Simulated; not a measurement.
# BeSe: response to strain

Aim: deform BeSe (equal xx and yy strain of -2 %) and compute stress, forces and field gradients with LAPW, PAW and all-electron datasets made for the crystal.

Method: DFT PBE, scalar-relativistic.

### 1 The starting structure

The structure is cubic, space group F-43m (No. 216). Conventional cell: a = 5.070 Å, b = 5.070 Å, c = 5.070 Å, α = 90.00°, β = 90.00°, γ = 90.00°. Be (site symmetry -43m) is surrounded by 4 Se at 2.20 Å. Se (site symmetry -43m) has 4 Be at 2.20 Å as nearest neighbours.

As a file:

```cif
data_structure
_symmetry_space_group_name_H-M 'P 1'
_symmetry_Int_Tables_number 1
_cell_length_a 3.5850
_cell_length_b 3.5850
_cell_length_c 3.5850
_cell_angle_alpha 60.000
_cell_angle_beta 60.000
_cell_angle_gamma 60.000
_cell_volume 32.58
loop_
_atom_site_label
_atom_site_type_symbol
_atom_site_fract_x
_atom_site_fract_y
_atom_site_fract_z
_atom_site_occupancy
Be1 Be 0.00000 0.00000 0.00000 1
Se1 Se 0.75000 0.75000 0.75000 1
```

Atoms are numbered in the order of the input: Be1, Se2.

### 2 The deformed structure

Space group F-43m before, I-4m2 after.

### 3 All-electron LAPW

File input.yaml:

```yaml
crystal:
  lattice:
    - [0.0, 2.4843, 2.535]
    - [2.4843, 0.0, 2.535]
    - [2.4843, 2.4843, 0.0]
  atoms:
    - { symbol: Be, position: [0.0, 0.0, 0.0] }
    - { symbol: Se, position: [0.75, 0.75, 0.75] }
kpoints:
  mp_grid: { grid: [10, 10, 10] }
  band_path:
    path:
      - [0.0, 0.0, 0.0]
      - [0.5, 0.0, 0.5]
      - [0.75, 0.25, 0.5]
      - [0.5, 0.5, 0.5]
      - [0.0, 0.0, 0.0]
      - [0.5, 0.5, 0.0]
      - [0.62995, 0.62995, 0.2599]
      - [0.37005, 0.37005, 0.7401]
      - [0.0, 0.0, 0.0]
    npoints: 5
scf:
  occupations: { method: fermi_dirac, width: 0.03 }
hamiltonian:
  xc: pbe
  pseudopotentials: { kind: all_electron, lapw: { basis_error: 0.0005 } }
output:
  forces: true
  stress: true
  eigenvalues: true
```

Launch:

```console
$ dft run input.yaml --threads 1 --pin off --max-ram 3072MiB --backend cpu --events-out ev --progress --plain --runs-dir out
```

Output (excerpt; [...] marks lines left out):

```text
LAPW: plane waves up to 8.794 Å⁻¹, error target 5.0e-4 eV per atom; small_component_spin mean_spin; Be in spheres of 0.897 Å, 4 of its electrons in bands, Dirac shells []; Se in spheres of 1.269 Å, 24 of its electrons in bands, Dirac shells []
[...]
Pseudopotentials: kind: all_electron
Pseudopotential: Be, LAPW, valence charge 4, Koelling and Harmon's equation, gaussian nucleus
Pseudopotential: Se, LAPW, valence charge 24, Koelling and Harmon's equation, gaussian nucleus
Functional definition: PBE
[...]
Crystal: 2 atoms, lattice volume = 31.291 Å³
Basis set: ecut = 294.64449122339454 eV, 339 PW (Γ), exchange–correlation at level 2
Bands: 18, of which v1, the nominal top of the filled ones, is band 14 counted from 1 (13 counted from 0)
Symmetry: 8 space group operations
Space group: I-4m2 (ITA 119), of the structure as read, at distance tolerance 3.2e-5 Å
k-points: 102 of 1000 (time reversal used)
[...]
SCF iter   1: F=—  HF=-66529.216687 eV  |F-HF|=—  |Δ(HF+E_count)|=         —  Δρ=3.68e-2  dr2=5.12e-1  ethr=1.82e-3  ⟨swp⟩=2.0  Hψ=12325  notcnv=0
[...]
the basis was enlarged: its passes take 187.8 KiB over the memory plan, 1 of 1 planned eigensolver slots
[...]
SCF iter   6: F=-66529.077932 eV  HF=-66529.077932 eV  |F-HF|=7.07e-8  |Δ(HF+E_count)|=   6.60e-7  Δρ=1.04e-5  dr2=2.07e-8  ethr=1.26e-9  ⟨swp⟩=3.0  Hψ=5508  notcnv=0
[...]
NSCF: frozen V_eff on 41 k-points
SCF converged after 6 iterations
Free energy (F): -66529.077932 eV
[...]
E sigma→0 (E₀):  -66529.077932 eV
Fermi energy:    9.919601 eV
[...]
--- Forces (eV/Å), atoms counted from 1 ---
  atom   1  Be    -0.00000000     0.00000000    -0.00000000
  atom   2  Se     0.00000000     0.00000000     0.00000000
[...]
--- Stress (GPa, compression-positive) ---
       10.069530       0.000000       0.000000
        0.000000      10.069530       0.000000
        0.000000       0.000000       8.309915
  P = ⅓ Tr σ = 9.4830 GPa (94.830 kbar)
--- Band table (eV; the first three rows and the last of 102) ---
  k-point 0: bands = ["-198.4326", "-137.9027", "-137.8999", "-137.8999", "-90.8671", "-38.1325", "-38.1325", "-38.1301", "-38.1253", "-38.1222", "-5.6684", "8.6239", "8.7468", "8.7468", "13.6953", "13.6953", "13.7148", "13.7349"]
[...]
```

It took 27 s on 1 thread of Arm Neoverse V1, shared host; peak memory 0.34 GiB.

In short: pressure 9.48 GPa; gap 2.34 eV, indirect from Γ to X.

### 4 Frozen-core PAW

File input.yaml:

```yaml
crystal:
  lattice:
    - [0.0, 2.4843, 2.535]
    - [2.4843, 0.0, 2.535]
    - [2.4843, 2.4843, 0.0]
  atoms:
    - { symbol: Be, position: [0.0, 0.0, 0.0] }
    - { symbol: Se, position: [0.75, 0.75, 0.75] }
kpoints:
  mp_grid: { grid: [10, 10, 10] }
scf:
  occupations: { method: fermi_dirac, width: 0.03 }
hamiltonian:
  xc: pbe
  pseudopotentials: { kind: paw }
output:
  forces: true
  stress: true
  eigenvalues: true
  efg: { contact_densities: true }
  write_density: true
  write_potential: true
  elf: true
  volumetric_format: npy
```

Launch:

```console
$ dft run input.yaml --threads 1 --pin off --max-ram 3072MiB --backend cpu --events-out ev --progress --plain --runs-dir out
```

Output:

```text
Engine: dft
Pseudopotentials: kind: paw
Pseudopotential: Be, paw, valence charge 2, recommended cutoff 420 eV (normal)
Pseudopotential: Se, paw, valence charge 16, recommended cutoff 420 eV (normal)
Functional definition: PBE
  parameter kappa = 0.804
  parameter beta = 0.06672455060314922
  exchange = pbe_x(kappa = kappa, mu = beta*pi^2/3)
  correlation = pbe_c(beta = beta)
Crystal: 2 atoms, lattice volume = 31.291 Å³
Basis set: ecut = 420 eV, 609 PW (Γ), exchange–correlation on 48×48×48 points (8 copies of the dense FFT grid, shifted against one another)
Bands: 13, of which v1, the nominal top of the filled ones, is band 9 counted from 1 (8 counted from 0)
Symmetry: 8 space group operations
Space group: I-4m2 (ITA 119), of the structure as read, at distance tolerance 3.2e-5 Å
k-points: 102 of 1000 (time reversal used)
Non-local potential: Be, projectors of the file, l = 0: 2, l = 1: 2, l = 2: 1
Non-local potential: Se, projectors of the file, l = 0: 2, l = 1: 2, l = 2: 3, l = 3: 1
PAW form: soft (Blöchl's): semilocal exchange-correlation on the pseudo side does not see the compensation charge
PAW one-centre angular grid: Be, 110 points (default); XC on 64 Gauss nodes
PAW one-centre angular grid: Se, 590 points (default); XC on 64 Gauss nodes
Initial density: superposition of atomic densities (neutral atoms: chi_scale 0, normalization atom), corrected by the library's trained network
Initial wavefunctions: pseudopotential atomic-orbital guess
Functional: x = pbe(κ = 0.804, μ = 0.2195149727645171), c = pbe(β = 0.06672455060314922)
SCF iter   1: F=—  HF=-5563.342301 eV  |F-HF|=—  |Δ(HF+E_count)|=         —  Δρ=6.84e-4  dr2=1.62e-4  ethr=1.77e-3  ⟨swp⟩=6.1  Hψ=8156  notcnv=0
preconditioner: auto → none  [insulator: Δε(μ)=2.343 eV  Ē_g=12.671 eV  σ=0.030 eV  W_gap=1.00  n_scr=10 (ndim 8)  ℏωp=18.8 eV  f_vac=0.006  D(μ)=0.00/eV (n_scr^D=0)  ε∞_Penn≈3.2]
SCF iter   2: F=—  HF=-5563.342238 eV  |F-HF|=—  |Δ(HF+E_count)|=   6.25e-5  Δρ=4.52e-4  dr2=7.33e-5  ethr=8.98e-7  ⟨swp⟩=2.8  Hψ=3046  notcnv=0
SCF iter   3: F=—  HF=-5563.342264 eV  |F-HF|=—  |Δ(HF+E_count)|=   2.60e-5  Δρ=1.47e-4  dr2=3.62e-6  ethr=4.07e-7  ⟨swp⟩=3.0  Hψ=2244  notcnv=0
SCF iter   4: F=—  HF=-5563.342273 eV  |F-HF|=—  |Δ(HF+E_count)|=   9.34e-6  Δρ=5.95e-5  dr2=9.20e-7  ethr=2.01e-8  ⟨swp⟩=2.0  Hψ=1734  notcnv=0
SCF iter   5: F=—  HF=-5563.342274 eV  |F-HF|=—  |Δ(HF+E_count)|=   9.45e-7  Δρ=2.08e-5  dr2=1.65e-7  ethr=5.11e-9  ⟨swp⟩=2.0  Hψ=1642  notcnv=0
SCF iter   6: F=-5563.342274 eV  HF=-5563.342274 eV  |F-HF|=2.62e-9  |Δ(HF+E_count)|=   1.80e-8  Δρ=3.06e-6  dr2=3.89e-9  ethr=5.56e-10  ⟨swp⟩=8.2  Hψ=8699  notcnv=0
SCF 1 converged in 6 iterations: F = -5563.342274 eV  dr2 = 3.89e-9
SCF converged after 6 iterations
Free energy (F): -5563.342274 eV
Harris-Foulkes:  -5563.342274 eV  (|F-HF|=2.62e-9)
Internal energy: -5563.342274 eV  (E = F + TS)
E sigma→0 (E₀):  -5563.342274 eV
Fermi energy:    9.336381 eV
--- Per-component energies (eV) ---
  E_band       = -366.713104
  E_kinetic    = 141.951994
  E_local      = -2441.488221  (includes V_loc(G=0)·N_el)
  E_nonlocal   = -591.953720
  E_hartree    = 1213.199123
  E_xc         = -125.231007
  E_vxc        = -120.692936  (∫ρ·V_xc dr)
  E_paw        = -1970.141007  (= ΣΔE_a)
  E_vpaw       = 219.074815  (= ΣTr[D̂ρ^β])
  E_aug_tail   = -0.000602  (compensation charges beyond the density's cutoff)
  E_ewald      = -1789.678834
  E_smearing   = -0.000000  (= −TS)
  E_closure    = 0.000000  (closes the sum)
  Σ components = -5563.342274   (vs F -5563.342274, Δ=0.00e0)
--- Forces (eV/Å), atoms counted from 1 ---
  atom   1  Be    -0.00000000     0.00000000    -0.00000000
  atom   2  Se     0.00000000     0.00000000     0.00000000
  max |Σ_I F_I| component: 2.22e-16 eV/Å
--- Stress (GPa, compression-positive) ---
       10.086205       0.000000       0.000000
       -0.000000      10.086205       0.000000
        0.000000       0.000000       8.328516
  P = ⅓ Tr σ = 9.5003 GPa (95.003 kbar)
--- PAW observables at the nuclei: V_zz in 10²¹ V/m², potentials from the cell's mean, atoms counted from 1 ---
  atom   1  Be V_zz =    -0.022651   η = 0.0000   by run symmetry: allowed
            electrostatic potential = -243.133828 V   contact ρ = 238.636657 e/Å³
  atom   2  Se V_zz =    +0.877156   η = 0.0000   by run symmetry: allowed
            electrostatic potential = -4710.351979 V   contact ρ = 262864.329832 e/Å³
--- Band table (eV; the first three rows and the last of 102) ---
  k-point 0: bands = ["-38.7056", "-38.7056", "-38.7030", "-38.6983", "-38.6948", "-6.2533", "8.0403", "8.1632", "8.1632", "13.1118", "13.1118", "13.1302", "13.1513"]
  k-point 1: bands = ["-38.7055", "-38.7054", "-38.7028", "-38.6983", "-38.6948", "-6.1416", "7.1314", "7.9135", "8.0088", "12.9768", "13.3772", "13.4028", "14.2904"]
  k-point 2: bands = ["-38.7052", "-38.7051", "-38.7025", "-38.6982", "-38.6948", "-5.8231", "5.3208", "7.5352", "7.6676", "12.9048", "13.9069", "13.9178", "16.1807"]
  k-point 101: bands = ["-38.7033", "-38.7032", "-38.7032", "-38.6989", "-38.6939", "-4.2122", "2.5012", "5.2675", "5.2675", "10.6674", "12.4076", "20.5301", "20.5301"]
```

It took 6.8 s on 1 thread of Arm Neoverse V1, shared host; peak memory 0.37 GiB.

This run gives: pressure 9.50 GPa; gap on the k mesh 2.34 eV; Vzz Be1 -0.02 (η = 0.00), Se2 0.88 (η = 0.00) (10²¹ V/m²).

The fields are shown in the conventional cell of this run's space group, carried over from its grid by interpolation.

Density in a lattice plane of the grid's cell (edges 3.51 and 5.07 Å, at 0.000 of the third edge), which holds Be and Se.

Ten even steps from ' ' (0.02 e/Å³) to '@' (37.94 e/Å³):
```
                                
                                
              ......            
            ..==**==..          
            ::##@@##::          
            ..==**==..          
              ......            
                                
                                
                                
                                
                                
                                
                                
                                
                                
                                
                                
                                
                                
```
Columns run along the first of these edges and rows up along the second, over one cell in 16 and 20 even steps from the bottom left corner. Atoms in the plane (fractional): Be at (0.00, 0.00), Se at (0.50, 0.75).

ELF in the same plane.

Ten even steps from ' ' (0.00) to '@' (0.89):
```
    --##@@@@%%%%%%%%%%@@@@##--  
  ::##@@@@@@@@%%%%%%@@@@@@@@##::
::++%%@@@@@@%%##**##%%@@@@@@%%++
--++##@@@@%%**--::--**%%@@@@##++
::--**%%%%%%++::  ::++%%%%%%**--
..::++##%%##**--::--**##%%##++::
  ..--**##%%##******##%%##**--..
    ::==**##%%%%%%%%%%##**==::  
    ..::==**##%%%%%%##**==::..  
      ..::==++**##**++==::..    
          ..::--==--::..        
              ......            
                                
......                      ....
::::....                  ....::
----::....              ....::--
::::::::....          ....::::::
................................
      ..----==========----..    
      --**##############**--    
```
Columns run along the first of these edges and rows up along the second, over one cell in 16 and 20 even steps from the bottom left corner. Atoms in the plane (fractional): Be at (0.00, 0.00), Se at (0.50, 0.75).

Both are smooth fields of the valence electrons: close to the nuclei they are not physical.

Outside the cores ELF peaks at 0.90 on the Be–Se line, 1.0 Å from Be.

### 5 All-electron PAW on datasets made for the crystal

input.yaml, as its differences from that of step 4:

```diff
@@ -14,3 +14,3 @@
   xc: pbe
-  pseudopotentials: { kind: paw }
+  pseudopotentials: { kind: all_electron, datasets: crystal }
 output:
@@ -20,5 +20 @@
   efg: { contact_densities: true }
-  write_density: true
-  write_potential: true
-  elf: true
-  volumetric_format: npy
```

Launch:

```console
$ dft run input.yaml --threads 1 --pin off --max-ram 3072MiB --backend cpu --events-out ev --progress --plain --runs-dir out
```

Output (excerpt; [...] marks lines left out):

```text
[...]
Pseudopotentials: kind: all_electron
Pseudopotential: Be, paw, valence charge 2, recommended cutoff 220 eV (normal), Koelling and Harmon's equation, gaussian nucleus
Pseudopotential: Se, paw, valence charge 16, recommended cutoff 220 eV (normal), Koelling and Harmon's equation, gaussian nucleus
Functional definition: PBE
[...]
Crystal: 2 atoms, lattice volume = 31.291 Å³
Basis set: ecut = 220 eV, 259 PW (Γ), exchange–correlation on 40×40×40 points (8 copies of the dense FFT grid, shifted against one another)
Bands: 8, of which v1, the nominal top of the filled ones, is band 4 counted from 1 (3 counted from 0)
Symmetry: 8 space group operations
Space group: I-4m2 (ITA 119), of the structure as read, at distance tolerance 3.2e-5 Å
k-points: 102 of 1000 (time reversal used)
[...]
--- Forces (eV/Å), atoms counted from 1 ---
  atom   1  Be    -0.00000000     0.00000000     0.00000000
  atom   2  Se    -0.00000000    -0.00000000    -0.00000000
[...]
--- Stress (GPa, compression-positive) ---
       10.065227       0.000000      -0.000000
       -0.000000      10.065227       0.000000
        0.000000       0.000000       8.305860
  P = ⅓ Tr σ = 9.4788 GPa (94.788 kbar)
  It holds what live shells' own plane waves past their cutoff add
--- PAW observables at the nuclei: V_zz in 10²¹ V/m², potentials from the cell's mean, atoms counted from 1 ---
  atom   1  Be V_zz =    -0.021134   η = 0.0000   by run symmetry: allowed
            electrostatic potential = -243.181158 V   contact ρ = 238.668903 e/Å³
  atom   2  Se V_zz =    +0.897361   η = 0.0000   by run symmetry: allowed
            electrostatic potential = -4710.288558 V   contact ρ = 262934.769732 e/Å³
--- Band table (eV; the first three rows and the last of 102) ---
  k-point 0: bands = ["-5.6683", "8.6240", "8.7469", "8.7469", "13.6954", "13.6954"]
[...]
```

Wall time 8.1 s (1 thread of Arm Neoverse V1, shared host); peak memory 0.43 GiB.

This run gives: pressure 9.48 GPa; gap on the k mesh 2.34 eV; Vzz Be1 -0.02 (η = 0.00), Se2 0.90 (η = 0.00) (10²¹ V/m²).

### 6 Side by side

Stress (GPa, compression positive):

```csv
method,xx,yy,zz,yz,xz,xy
LAPW,10.07,10.07,8.31,0.00,0.00,0.00
PAW,10.09,10.09,8.33,0.00,0.00,0.00
crystal datasets,10.07,10.07,8.31,0.00,0.00,0.00
```

```
          method  pressure (GPa)  gap on the k mesh (eV)  Vzz Be1 (10²¹ V/m²)  Vzz Se2 (10²¹ V/m²)  SCF cycles, all passes
            LAPW            9.48                    2.34                    –                    –                       6
             PAW            9.50                    2.34                -0.02                 0.88                       6
crystal datasets            9.48                    2.34                -0.02                 0.90                       7
```

### 7 Summary of results

| quantity | value |
| --- | --- |
| pressure | LAPW 9.48, PAW 9.50, crystal datasets 9.48 GPa |
| largest shear or deviatoric stress (LAPW) | 1.17 GPa |

The largest part of the stress beyond the pressure is 1.17 GPa in size, in the zz component; the atoms are carried along and not relaxed. No run of the undeformed cell stands beside it, so the pressure holds what the given cell had before the change. PAW: stress within 0.02 GPa of LAPW. Crystal datasets: stress within 0.01 GPa of LAPW.
